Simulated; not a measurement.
# SrWO4 (C2/c): from the listed cell to zero pressure

Aim: the volume at which the pressure of SrWO4 (C2/c) vanishes.

Method: DFT PBE, scalar-relativistic, plane waves, PAW.

## (1) The starting structure

Symmetry: C2/c, No. 15, monoclinic system. The conventional cell has a = 7.398 Å, b = 11.182 Å, c = 5.231 Å, α = 90.00°, β = 134.65°, γ = 90.00°. Sr (site symmetry 2) is surrounded by 6 O at 2.20 to 2.42 Å. Around W (site symmetry 2) lie 4 O at 1.83 to 1.91 Å. O (site symmetry 1) has 1 W at 1.91 Å and 2 Sr at 2.20 to 2.24 Å as nearest neighbours. O (site symmetry 1) has 1 W at 1.83 Å and 1 Sr at 2.42 Å as nearest neighbours.

As a file:

```
CELL_PARAMETERS angstrom
3.69886 -5.59100 0.00000
3.69886 5.59100 0.00000
-3.67616 0.00000 3.72145
ATOMIC_POSITIONS crystal
Sr 0.85270 0.14730 0.75000
Sr 0.14730 0.85270 0.25000
W 0.37430 0.62570 0.75000
W 0.62570 0.37430 0.25000
O 0.52890 0.10930 0.33100
O 0.89070 0.47110 0.16900
O 0.47110 0.89070 0.66900
O 0.10930 0.52890 0.83100
O 0.23750 0.28190 0.38760
O 0.71810 0.76250 0.11240
O 0.76250 0.71810 0.61240
O 0.28190 0.23750 0.88760
```

## (2) First run, at the start cell

Contents of input.yaml:

```yaml
crystal:
  lattice:
    - [3.6988572726, -5.591, 0.0]
    - [3.6988572726, 5.591, 0.0]
    - [-3.6761605331, 0.0, 3.721451966]
  atoms:
    - { symbol: Sr, position: [0.8527, 0.1473, 0.75] }
    - { symbol: Sr, position: [0.1473, 0.8527, 0.25] }
    - { symbol: W, position: [0.3743, 0.6257, 0.75] }
    - { symbol: W, position: [0.6257, 0.3743, 0.25] }
    - { symbol: O, position: [0.5289, 0.1093, 0.331] }
    - { symbol: O, position: [0.8907, 0.4711, 0.169] }
    - { symbol: O, position: [0.4711, 0.8907, 0.669] }
    - { symbol: O, position: [0.1093, 0.5289, 0.831] }
    - { symbol: O, position: [0.2375, 0.2819, 0.3876] }
    - { symbol: O, position: [0.7181, 0.7625, 0.1124] }
    - { symbol: O, position: [0.7625, 0.7181, 0.6124] }
    - { symbol: O, position: [0.2819, 0.2375, 0.8876] }
basis:
  ecutwfc: 420
  ecutrho_ratio: 4
kpoints:
  mp_grid: { grid: [6, 6, 8] }
hamiltonian:
  xc: pbe
scf:
  occupations: { method: gaussian, width: 0.05 }
output:
  forces: true
  stress: true
  eigenvalues: true
relax:
  f_tol: 0.01
  max_steps: 60
  cell: { stress_tol: 0.04 }
```

On the command line:

```
> dft run input.yaml --threads 4 --pin off --max-ram 10240MiB --backend cpu --events-out ev --progress --plain --runs-dir out
```

What it wrote:

```text
Warning: RAYON_NUM_THREADS=4 ignored (pool sized by the plan → 4); use --threads N
Engine: dft, x86_64-unknown-linux-gnu
Pseudopotentials: kind: paw
Pseudopotential: Sr, paw, valence charge 10, recommended cutoff 420 eV (normal), Sr.paw
Pseudopotential: W, paw, valence charge 14, recommended cutoff 420 eV (normal), W.paw
Pseudopotential: O, paw, valence charge 6, recommended cutoff 420 eV (normal), O.paw
Functional definition: PBE
  parameter kappa = 0.804
  parameter beta = 0.06672455060314922
  exchange = pbe_x(kappa = kappa, mu = beta*pi^2/3)
  correlation = pbe_c(beta = beta)
Crystal: 12 atoms, lattice volume = 153.922 Å³
Basis set: ecut = 420 eV, 3027 PW (Γ), exchange–correlation on 90×90×72 points (8 copies of the dense FFT grid, shifted against one another)
Bands: 60, of which v1, the nominal top of the filled ones, is band 48 counted from 1 (47 counted from 0)
Symmetry: 4 space group operations
Space group: C2/c (ITA 15), of the structure as read, at distance tolerance 5.4e-5 Å
k-points: 89 of 288
Non-local potential: Sr, projectors of the file, l = 0: 3, l = 1: 2, l = 2: 2
Non-local potential: W, projectors of the file, l = 0: 3, l = 1: 2, l = 2: 2, l = 3: 1
Non-local potential: O, projectors of the file, l = 0: 2, l = 1: 2, l = 2: 1
PAW form: soft (Blöchl's): semilocal exchange-correlation on the pseudo side does not see the compensation charge
PAW one-centre angular grid: Sr, 110 points (default); XC on 64 Gauss nodes
PAW one-centre angular grid: W, 590 points (default); XC on 64 Gauss nodes
PAW one-centre angular grid: O, 110 points (default); XC on 64 Gauss nodes
Initial density: superposition of atomic densities (neutral atoms: chi_scale 0, normalization atom), corrected by the library's trained network
Initial wavefunctions: pseudopotential atomic-orbital guess
Functional: x = pbe(κ = 0.804, μ = 0.2195149727645171), c = pbe(β = 0.06672455060314922)
SCF iter   1: F=—  HF=-32405.272174 eV  |F-HF|=—  |Δ(HF+E_count)|=         —  Δρ=2.37e-3  dr2=4.93e-3  ethr=1.77e-3  ⟨swp⟩=8.1  Hψ=24749  notcnv=0  defer=63
preconditioner: auto → Resta (q_TF=auto, 2.522 Å⁻¹)  ε∞=5.4  [insulator: Δε(μ)=2.981 eV  Ē_g=12.381 eV  σ=0.050 eV  W_gap=1.00  n_scr=36 (ndim 8)  ℏωp=26.1 eV  f_vac=0.032  D(μ)=0.00/eV (n_scr^D=0)  ε∞_Penn≈5.4]
SCF iter   2: F=—  HF=-32405.274043 eV  |F-HF|=—  |Δ(HF+E_count)|=   1.87e-3  Δρ=1.23e-3  dr2=1.34e-3  ethr=5.13e-6  ⟨swp⟩=2.9  Hψ=11106  notcnv=0  defer=187
SCF iter   3: F=—  HF=-32405.274773 eV  |F-HF|=—  |Δ(HF+E_count)|=   7.30e-4  Δρ=4.15e-4  dr2=2.95e-4  ethr=1.40e-6  ⟨swp⟩=2.0  Hψ=8728  notcnv=0  defer=187
SCF iter   4: F=—  HF=-32405.274812 eV  |F-HF|=—  |Δ(HF+E_count)|=   3.90e-5  Δρ=2.59e-4  dr2=7.97e-5  ethr=3.08e-7  ⟨swp⟩=2.0  Hψ=6772  notcnv=0  defer=187
SCF iter   5: F=—  HF=-32405.274772 eV  |F-HF|=—  |Δ(HF+E_count)|=   3.97e-5  Δρ=8.85e-5  dr2=1.47e-5  ethr=8.30e-8  ⟨swp⟩=2.0  Hψ=8009  notcnv=0  defer=187
SCF iter   6: F=—  HF=-32405.274775 eV  |F-HF|=—  |Δ(HF+E_count)|=   2.74e-6  Δρ=2.95e-5  dr2=1.74e-6  ethr=1.53e-8  ⟨swp⟩=2.0  Hψ=6749  notcnv=0  defer=187
SCF iter   7: F=—  HF=-32405.274776 eV  |F-HF|=—  |Δ(HF+E_count)|=   6.62e-7  Δρ=2.27e-5  dr2=1.33e-6  ethr=1.81e-9  ⟨swp⟩=2.0  Hψ=7690  notcnv=0  defer=187
SCF iter   8: F=—  HF=-32405.274776 eV  |F-HF|=—  |Δ(HF+E_count)|=   1.26e-7  Δρ=6.83e-6  dr2=1.48e-7  ethr=1.39e-9  ⟨swp⟩=2.0  Hψ=5708  notcnv=0  defer=187
SCF iter   9: F=-32405.274776 eV  HF=-32405.274776 eV  |F-HF|=2.24e-9  |Δ(HF+E_count)|=   2.64e-9  Δρ=1.39e-6  dr2=6.23e-9  ethr=1.04e-10  ⟨swp⟩=10.8  Hψ=23189  notcnv=0
SCF 1 converged in 9 iterations: F = -32405.274776 eV  dr2 = 6.23e-9
relax step   1: F+E_penalty+E_count = -32405.27477565 eV  Δ(F+E_penalty+E_count) = +0.000e0 eV  max|allowed force component| = 4.744e0 eV/Å  Δτ_max = 0.0000 Å  P = +9.132 GPa  Ω = 153.922 Å³  (9 SCF iters, dr2 threshold 1.00e-7 eV, accepted)
[... from here on, the SCF cycles and remarks between the steps are left out ...]
relax step   2: F+E_penalty+E_count = -32409.37175202 eV  Δ(F+E_penalty+E_count) = -4.097e0 eV  max|allowed force component| = 1.227e0 eV/Å  Δτ_max = 0.1840 Å  P = +2.418 GPa  Ω = 171.053 Å³  energy of the carried Pulay correction = -6.160e-2 eV  (9 SCF iters, dr2 threshold 1.20e-6 eV, accepted)
relax step   3: F+E_penalty+E_count = -32409.73460794 eV  Δ(F+E_penalty+E_count) = -3.629e-1 eV  max|allowed force component| = 4.618e-1 eV/Å  Δτ_max = 0.1049 Å  P = +1.207 GPa  Ω = 177.218 Å³  energy of the carried Pulay correction = -8.222e-2 eV  (8 SCF iters, dr2 threshold 1.20e-6 eV, accepted)
relax step   4: F+E_penalty+E_count = -32409.78710472 eV  Δ(F+E_penalty+E_count) = -5.250e-2 eV  max|allowed force component| = 2.189e-1 eV/Å  Δτ_max = 0.0786 Å  P = -2.320 GPa  Ω = 181.549 Å³  energy of the carried Pulay correction = -9.626e-2 eV  (8 SCF iters, dr2 threshold 1.20e-6 eV, accepted)
relax step   5: F+E_penalty+E_count = -32409.83865146 eV  Δ(F+E_penalty+E_count) = -5.155e-2 eV  max|allowed force component| = 1.501e-1 eV/Å  Δτ_max = 0.0329 Å  P = +1.725 GPa  Ω = 176.043 Å³  energy of the carried Pulay correction = -7.835e-2 eV  (7 SCF iters, dr2 threshold 1.20e-6 eV, accepted)
relax step   6: F+E_penalty+E_count = -32409.84931625 eV  Δ(F+E_penalty+E_count) = -1.066e-2 eV  max|allowed force component| = 9.357e-3 eV/Å  Δτ_max = 0.0109 Å  P = +0.066 GPa  Ω = 177.942 Å³  energy of the carried Pulay correction = -8.459e-2 eV  (7 SCF iters, dr2 threshold 1.20e-6 eV, accepted)
relax step   7: F+E_penalty+E_count = -32409.84864033 eV  Δ(F+E_penalty+E_count) = +6.759e-4 eV  max|allowed force component| = 1.608e-2 eV/Å  Δτ_max = 0.0044 Å  P = +0.008 GPa  Ω = 178.169 Å³  energy of the carried Pulay correction = -8.533e-2 eV  (7 SCF iters, dr2 threshold 4.30e-8 eV, accepted)
relax step   8: F+E_penalty+E_count = -32409.84886992 eV  Δ(F+E_penalty+E_count) = -2.296e-4 eV  max|allowed force component| = 2.415e-3 eV/Å  Δτ_max = 0.0028 Å  P = -0.002 GPa  Ω = 178.125 Å³  energy of the carried Pulay correction = -8.519e-2 eV  (6 SCF iters, dr2 threshold 1.62e-8 eV, accepted)
relax step   9: F+E_penalty+E_count = -32410.04774828 eV  Δ(F+E_penalty+E_count) = -1.989e-1 eV  max|allowed force component| = 2.493e-3 eV/Å  Δτ_max = 0.0000 Å  P = +1.631 GPa  Ω = 178.125 Å³  stress off target by 2.02e0 GPa  SCF on the basis re-selected at this cell (its energy is not comparable with the rows above)  (8 SCF iters)
relax step  10: F+E_penalty+E_count = -32410.05817430 eV  Δ(F+E_penalty+E_count) = -1.043e-2 eV  max|allowed force component| = 7.455e-3 eV/Å  Δτ_max = 0.0189 Å  P = +0.338 GPa  Ω = 181.617 Å³  energy of the carried Pulay correction = -1.268e-2 eV  (6 SCF iters, dr2 threshold 1.20e-6 eV, accepted)
relax step  11: F+E_penalty+E_count = -32410.05575529 eV  Δ(F+E_penalty+E_count) = +2.419e-3 eV  max|allowed force component| = 4.046e-3 eV/Å  Δτ_max = 0.0049 Å  P = +0.015 GPa  Ω = 182.525 Å³  energy of the carried Pulay correction = -1.631e-2 eV  (7 SCF iters, dr2 threshold 4.93e-7 eV, accepted)
relax step  12: F+E_penalty+E_count = -32410.05560028 eV  Δ(F+E_penalty+E_count) = +1.550e-4 eV  max|allowed force component| = 2.448e-3 eV/Å  Δτ_max = 0.0010 Å  P = -0.007 GPa  Ω = 182.573 Å³  energy of the carried Pulay correction = -1.651e-2 eV  (6 SCF iters, dr2 threshold 5.01e-9 eV, accepted)
relax step  13: F+E_penalty+E_count = -32410.07289349 eV  Δ(F+E_penalty+E_count) = -1.729e-2 eV  max|allowed force component| = 2.416e-3 eV/Å  Δτ_max = 0.0000 Å  P = +0.027 GPa  Ω = 182.573 Å³  stress off target by 9.72e-2 GPa  SCF on the basis re-selected at this cell (its energy is not comparable with the rows above)  (6 SCF iters)
relax step  14: F+E_penalty+E_count = -32410.07272398 eV  Δ(F+E_penalty+E_count) = +1.695e-4 eV  max|allowed force component| = 4.212e-3 eV/Å  Δτ_max = 0.0015 Å  P = +0.023 GPa  Ω = 182.650 Å³  energy of the carried Pulay correction = -2.627e-4 eV  (6 SCF iters, dr2 threshold 2.36e-8 eV, accepted)
relax step  15: F+E_penalty+E_count = -32410.07297309 eV  Δ(F+E_penalty+E_count) = -2.491e-4 eV  max|allowed force component| = 4.245e-3 eV/Å  Δτ_max = 0.0000 Å  P = +0.024 GPa  Ω = 182.650 Å³  stress off target by 3.24e-2 GPa  SCF on the basis re-selected at this cell (its energy is not comparable with the rows above)  (7 SCF iters)
basis re-selected at this cell: Δ(F+E_penalty+E_count) = -2.491e-4 eV, ΔP = +0.001 GPa vs the last step (what re-selecting the basis moved, of the pressure what is left beyond the Pulay correction that the steps carried, after the strain that the cell walked since its last selection, with what the two solves' SCF thresholds leave and, on support functions, any second-order correction that the steps lacked; it is no measure of the basis error at this ecutwfc). This SCF's stress stands 3.24e-2 GPa from its target on what of the cell is left free (relax.cell.stress_tol is 4.00e-2 GPa) and its largest allowed force component is 4.24e-3 eV/Å (relax.f_tol is 1.00e-2 eV/Å): within both
SCF converged after 7 iterations
Free energy (F): -32410.072973 eV
Harris-Foulkes:  -32410.072973 eV  (|F-HF|=3.64e-11)
Internal energy: -32410.072973 eV  (E = F + TS)
E sigma→0 (E₀):  -32410.072973 eV
Fermi energy:    8.374842 eV
--- Per-component energies (eV) ---
  E_band       = -803.811307
  E_kinetic    = 2780.519418
  E_local      = -6914.623674  (includes V_loc(G=0)·N_el)
  E_nonlocal   = 786.893863
  E_hartree    = 2353.526712
  E_xc         = -1467.710302
  E_vxc        = -1549.730624  (∫ρ·V_xc dr)
  E_paw        = -23776.735768  (= ΣΔE_a)
  E_vpaw       = -613.943345  (= ΣTr[D̂ρ^β])
  E_aug_tail   = 0.019487  (compensation charges beyond the density's cutoff)
  E_ewald      = -6171.962709
  E_smearing   = -0.000000  (= −TS)
  E_closure    = 0.000000  (closes the sum)
  Σ components = -32410.072973   (vs F -32410.072973, Δ=0.00e0)
--- Forces (eV/Å), atoms counted from 1 ---
  atom   1  Sr     0.00000000     0.00002058     0.00000000
  atom   2  Sr    -0.00000000    -0.00002058    -0.00000000
  atom   3  W      0.00000000     0.00156058     0.00000000
  atom   4  W     -0.00000000    -0.00156058    -0.00000000
  atom   5  O     -0.00375664    -0.00221718     0.00099993
  atom   6  O      0.00375664    -0.00221718    -0.00099993
  atom   7  O      0.00375664     0.00221718    -0.00099993
  atom   8  O     -0.00375664     0.00221718     0.00099993
  atom   9  O     -0.00089782    -0.00288895    -0.00424457
  atom  10  O      0.00089782    -0.00288895     0.00424457
  atom  11  O      0.00089782     0.00288895     0.00424457
  atom  12  O     -0.00089782     0.00288895    -0.00424457
  max |Σ_I F_I| component: 8.67e-19 eV/Å
--- Stress (GPa, compression-positive) ---
        0.018796       0.000000      -0.000719
        0.000000       0.032423       0.000000
       -0.000719       0.000000       0.020272
  P = ⅓ Tr σ = 0.0238 GPa (0.238 kbar)
--- Band table (eV; the first three rows and the last of 89) ---
  k-point 0: bands = ["-67.1492", "-67.1489", "-31.5859", "-31.5859", "-31.5839", "-31.5829", "-31.5829", "-31.5711", "-25.7014", "-25.6769", "-10.6294", "-10.2066", "-10.0034", "-9.9266", "-9.9265", "-9.8069", "-9.7612", "-9.7610", "-7.6219", "-7.6217", "-7.5890", "-7.4970", "-7.4969", "-7.4168", "2.1827", "2.4307", "2.4308", "2.4731", "2.5411", "2.8569", "3.0617", "3.2683", "3.2684", "3.3168", "3.4472", "3.5139", "4.6749", "4.6958", "4.6962", "5.0918", "5.2241", "5.2244", "5.3596", "5.3599", "5.4335", "5.8855", "6.1501", "6.1502", "10.5991", "10.9721", "11.1485", "11.2784", "11.7113", "12.4118", "12.4122", "12.8044", "12.8189", "12.8194", "13.4851", "13.9386"]
[... 3 lines left out ...]
--- Relaxed structure (12 steps of the walk, 12 accepted, 3 SCFs on fresh bases) ---
  F+E_penalty+E_count = -32410.07297309 eV   max|allowed force component| = 4.245e-3 eV/Å   (the final SCF, on the basis selected at the relaxed cell)
  cell:  # Å, volume = 182.6499 Å³
    - [3.880221837447847, -6.065295890120929, -0.011738558184099438]
    - [3.880221837447847, 6.065295890120929, -0.011738558184099438]
    - [-3.8682224818243345, 0.0, 3.892142165466806]
  atoms:
    - { symbol: Sr, position: [0.8749966106847653, 0.12500338931523453, 0.7500000000000001] }
    - { symbol: Sr, position: [0.12500338931523453, 0.8749966106847654, 0.25000000000000006] }
    - { symbol: W, position: [0.37501131599409976, 0.6249886840059002, 0.7500000000000001] }
    - { symbol: W, position: [0.6249886840059004, 0.3750113159940998, 0.25000000000000006] }
    - { symbol: O, position: [0.5698176603589793, 0.1564277862487225, 0.3497873977905728] }
    - { symbol: O, position: [0.8435722137512774, 0.4301823396410206, 0.15021260220942734] }
    - { symbol: O, position: [0.4301823396410209, 0.8435722137512778, 0.6502126022094277] }
    - { symbol: O, position: [0.1564277862487224, 0.5698176603589793, 0.8497873977905726] }
    - { symbol: O, position: [0.22003933114056975, 0.30663476493532404, 0.3764546047292799] }
    - { symbol: O, position: [0.693365235064676, 0.7799606688594303, 0.1235453952707201] }
    - { symbol: O, position: [0.77996066885943, 0.6933652350646757, 0.62354539527072] }
    - { symbol: O, position: [0.30663476493532416, 0.2200393311405699, 0.8764546047292803] }
```

Wall time 3.2 min (4 threads of Intel Xeon Platinum 8488C (Sapphire Rapids), shared host); peak memory 1.1 GiB.

Relaxation path:

```
step  energy from step 1 (meV/atom)  largest force component (eV/Å)  pressure (GPa)  volume (Å³/atom)
   1                            0.0                           4.744            9.13            12.827
   2                         -341.4                           1.227            2.42            14.254
   3                         -371.7                           0.462            1.21            14.768
   4                         -376.0                           0.219           -2.32            15.129
   5                         -380.3                           0.150            1.73            14.670
   6                         -381.2                           0.009            0.07            14.829
   7                         -381.2                           0.016            0.01            14.847
   8                         -381.2                           0.002            0.00            14.844
   9                         -397.7                           0.002            1.63            14.844
  10                         -398.6                           0.007            0.34            15.135
  11                         -398.4                           0.004            0.01            15.210
  12                         -398.4                           0.002           -0.01            15.214
  13                         -399.8                           0.002            0.03            15.214
  14                         -399.8                           0.004            0.02            15.221
  15                         -399.8                           0.004            0.02            15.221
```

Step 1 is the start. Steps 9, 13 repeat a cell on a basis chosen anew, so the energy can jump there without a move. Step 15 repeats the geometry before it on a plane-wave basis chosen anew for the final cell, which leaves the energy as it was. The run keeps the 4 symmetry operations that it found, so it can't reach a distortion that breaks them.

This gives: volume 15.221 Å³/atom, pressure 0.02 GPa, gap on the mesh 4.45 eV.

(Continued in part 2 of 2.)
